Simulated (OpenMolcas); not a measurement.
# Mo⁴⁺ among point charges: CASSCF and CASPT2 levels and susceptibility, part 2 of 2

Aim: the splitting of the states of Mo⁴⁺ in the field of 4 point charges, its lowest levels with spin-orbit coupling and its magnetic susceptibility.

OpenMolcas 26.06; ANO-RCC-VDZP, DKH2, active space 2 electrons in 5 orbitals (4d), orbitals: per spin and parity. Surroundings: 4 point charges of -1.2 e arranged as a tetrahedron (Td), 1.96 Å from the ion.

### Step 6. CASPT2: IPEA 0.25, imaginary shift 0.1 (closed shells correlated: 4s 4p)

a.inp reads:

```
>>> COPY JOB001 $Project.JobIph
&CASPT2
Multistate=10 1 2 3 4 5 6 7 8 9 10
NoMult
Frozen=14
IPEA=0.25
Imaginary=0.1
MaxIter=60
WThr=0.0 0.3 0.05
PrWF=0.5
NoMix
>>> COPY JOB002 $Project.JobIph
&CASPT2
Multistate=15 1 2 3 4 5 6 7 8 9 10 11 12 13 14 15
NoMult
Frozen=14
IPEA=0.25
Imaginary=0.1
MaxIter=60
WThr=0.0 0.3 0.05
PrWF=0.5
NoMix
```

Launch:

```bash
OMP_NUM_THREADS=1 MOLCAS_MEM=1689 MOLCAS_PROJECT=a pymolcas a.inp > a.log
```

The program printed:

```text
Orbital specifications:
      -----------------------

      Symmetry species                           1
                                                 a
      Frozen orbitals                           14
      Inactive orbitals                          4
      Active orbitals                            5
      Secondary orbitals                        20
      Deleted orbitals                           0
      Number of basis functions                 43
Type of calculation                        SS-CASPT2
      Fock operator                              state-specific
      IPEA shift                                 0.25
      Real shift                                 0.00
      Imaginary shift                            0.10
      The input orbitals will be transformed to quasi-canonical
Reference energy:       -4047.7060677426
      E2 (Non-variational):      -0.1832339279
      Shift correction:          -0.0000925386
      E2 (Variational):          -0.1833264666
      Total energy:           -4047.8893942091
      Residual norm:              0.0000004663
      Reference weight:           0.96160
      Contributions to the CASPT2 correlation energy
      Active & Virtual Only:         -0.0033741875
      One Inactive Excited:          -0.0668852297
      Two Inactive Excited:          -0.1129745107
Reference energy:       -4047.6923759403
      E2 (Non-variational):      -0.1846642270
      Shift correction:          -0.0000965376
      E2 (Variational):          -0.1847607646
      Total energy:           -4047.8771367049
      Residual norm:              0.0000000563
      Reference weight:           0.96083
      Contributions to the CASPT2 correlation energy
      Active & Virtual Only:         -0.0037225406
      One Inactive Excited:          -0.0677260707
      Two Inactive Excited:          -0.1132156158
::    CASPT2 Root  1     Total energy:  -4047.88939421
::    CASPT2 Root  2     Total energy:  -4047.87713670
::    CASPT2 Root  3     Total energy:  -4047.87608092
::    CASPT2 Root  4     Total energy:  -4047.87725218
::    CASPT2 Root  5     Total energy:  -4047.86692711
::    CASPT2 Root  6     Total energy:  -4047.86652562
::    CASPT2 Root  7     Total energy:  -4047.86615598
::    CASPT2 Root  8     Total energy:  -4047.82576384
::    CASPT2 Root  9     Total energy:  -4047.82572411
::    CASPT2 Root 10     Total energy:  -4047.82545163
Orbital specifications:
      -----------------------

      Symmetry species                           1
                                                 a
      Frozen orbitals                           14
      Inactive orbitals                          4
      Active orbitals                            5
      Secondary orbitals                        20
      Deleted orbitals                           0
      Number of basis functions                 43
Type of calculation                        SS-CASPT2
      Fock operator                              state-specific
      IPEA shift                                 0.25
      Real shift                                 0.00
      Imaginary shift                            0.10
      The input orbitals will be transformed to quasi-canonical
Reference energy:       -4047.6488242710
      E2 (Non-variational):      -0.1938075708
      Shift correction:          -0.0001402632
      E2 (Variational):          -0.1939478340
      Total energy:           -4047.8427721050
      Residual norm:              0.0000008393
      Reference weight:           0.95674
      Contributions to the CASPT2 correlation energy
      Active & Virtual Only:         -0.0094107929
      One Inactive Excited:          -0.0665683351
      Two Inactive Excited:          -0.1178284428
Reference energy:       -4047.6488242710
      E2 (Non-variational):      -0.1937391429
      Shift correction:          -0.0001402054
      E2 (Variational):          -0.1938793484
      Total energy:           -4047.8427036194
      Residual norm:              0.0000008393
      Reference weight:           0.95676
      Contributions to the CASPT2 correlation energy
      Active & Virtual Only:         -0.0094107992
      One Inactive Excited:          -0.0665657614
      Two Inactive Excited:          -0.1177625823
::    CASPT2 Root  1     Total energy:  -4047.84277210
::    CASPT2 Root  2     Total energy:  -4047.84270362
::    CASPT2 Root  3     Total energy:  -4047.83330605
::    CASPT2 Root  4     Total energy:  -4047.83323276
::    CASPT2 Root  5     Total energy:  -4047.83232575
::    CASPT2 Root  6     Total energy:  -4047.81294605
::    CASPT2 Root  7     Total energy:  -4047.80859223
::    CASPT2 Root  8     Total energy:  -4047.80685242
::    CASPT2 Root  9     Total energy:  -4047.80839804
::    CASPT2 Root 10     Total energy:  -4047.79970303
::    CASPT2 Root 11     Total energy:  -4047.79974131
::    CASPT2 Root 12     Total energy:  -4047.79802029
::    CASPT2 Root 13     Total energy:  -4047.79776799
::    CASPT2 Root 14     Total energy:  -4047.79794108
::    CASPT2 Root 15     Total energy:  -4047.70794573
```

This run: 2.6 s of run time, 1 thread, shared host.

SS-CASPT2: lowest energy less the reference's lowest, -0.1833 hartree; reference weights 0.949 to 0.962.

States without spin-orbit coupling:

```tsv
state	degeneracy	E (cm-1)	free-ion L (%)
3A2	1	0	F (100)
3T2	3	2759	F (100)
3T1	3	5017	F (99)
1E	2	10240	D (87)
1T2	3	12387	D (95)
3T1	3	13991	P (99)
1A1	1	16778	G (99)
1T1	3	17875	G (100)
1E	2	19681	G (87)
1T2	3	20079	G (95)
1A1	1	39823	S (99)
```

With spin-orbit coupling:

| E (cm-1) | Degeneracy | Label | 2S+1 |
| --- | --- | --- | --- |
| 0 | 3 | T2 | 3 |
| 2420 | 2 | E | 3 |
| 2980 | 1 | A2 | 3 |
| 3290 | 3 | T2 | 3 |
| 3400 | 3 | T1 | 3 |
| 5410 | 3 | T2 | 3 |
| 5950 | 2 | E | 3 |
| 6590 | 3 | T1 | 3 |
| 6970 | 1 | A1 | 3 |
| 10860 | 2 | E | 1 |
| 12520 | 3 | T2 | 1 |
| 13590 | 1 | A1 | 3 |
| 14230 | 3 | T1 | 3 |
| 15420 | 2 | E | 3 |
| 15820 | 3 | T2 | 3 |
| 17550 | 1 | A1 | 1 |
| 18630 | 3 | T1 | 1 |
| 20470 | 2 | E | 1 |
| 20830 | 3 | T2 | 1 |
| 40690 | 1 | A1 | 1 |

Powder χT (cm³ K/mol): 0.13 at 2 K, 0.13 at 5 K, 0.13 at 10 K, 0.14 at 20 K, 0.15 at 50 K, 0.18 at 100 K, 0.21 at 150 K, 0.24 at 200 K, 0.26 at 250 K, 0.29 at 300 K.

### Step 7. The methods side by side

A. CASSCF
B. SS-CASPT2, IPEA 0.25, imaginary shift 0.1 (closed shells correlated: 4s 4p)

```tsv
method	ground state	first state of that spin (cm-1)	first gap with spin-orbit (cm-1)	χT at 300 K
A	3A2	3T2 3005	2651.6	0.32
B	3A2	3T2 2759	2415.2	0.29
```

### Step 8. Summary of results

The summary covers parts 1 to 2.

| quantity | value |
| --- | --- |
| method | SS-CASPT2, IPEA 0.25, imaginary shift 0.1 (closed shells correlated: 4s 4p) |
| spin-free ground state | 3A2, 1-fold in its orbital part |
| first state of the same spin within the active space | 3T2 at 2760 cm⁻¹ |
| lowest level | 3-fold T2 |
| next level | 2415.2 cm⁻¹ |
| χT at 300 K | 0.29 cm³ K/mol |
| effective moment at 300 K | 1.52 μB |

Cost by method:

```tsv
method	time of its own steps	time with the reference
A. CASSCF	5.1 s	5.1 s
B. SS-CASPT2, IPEA 0.25, imaginary shift 0.1, +4s 4p	2.6 s	7.7 s
```

Times are of one thread on a shared host.

What this shows: The spin-free ground state (3A2) comes to 100 % from free-ion F terms and keeps the highest spin of the shell. χT at 300 K is 0.29, against 1.00 cm³ K/mol for the spin alone, so spin-orbit coupling lowers it. CASPT2 does not keep the components of a term degenerate, and the means are used. The field of point charges can differ much from that of real complexes. Point charges carry no covalency, so the field is a model and not that of real ligands.

Cost: of two timed runs behind this, the shorter took 2.6 s of wall time and the longer 5.1 s, on one thread (processor not recorded).
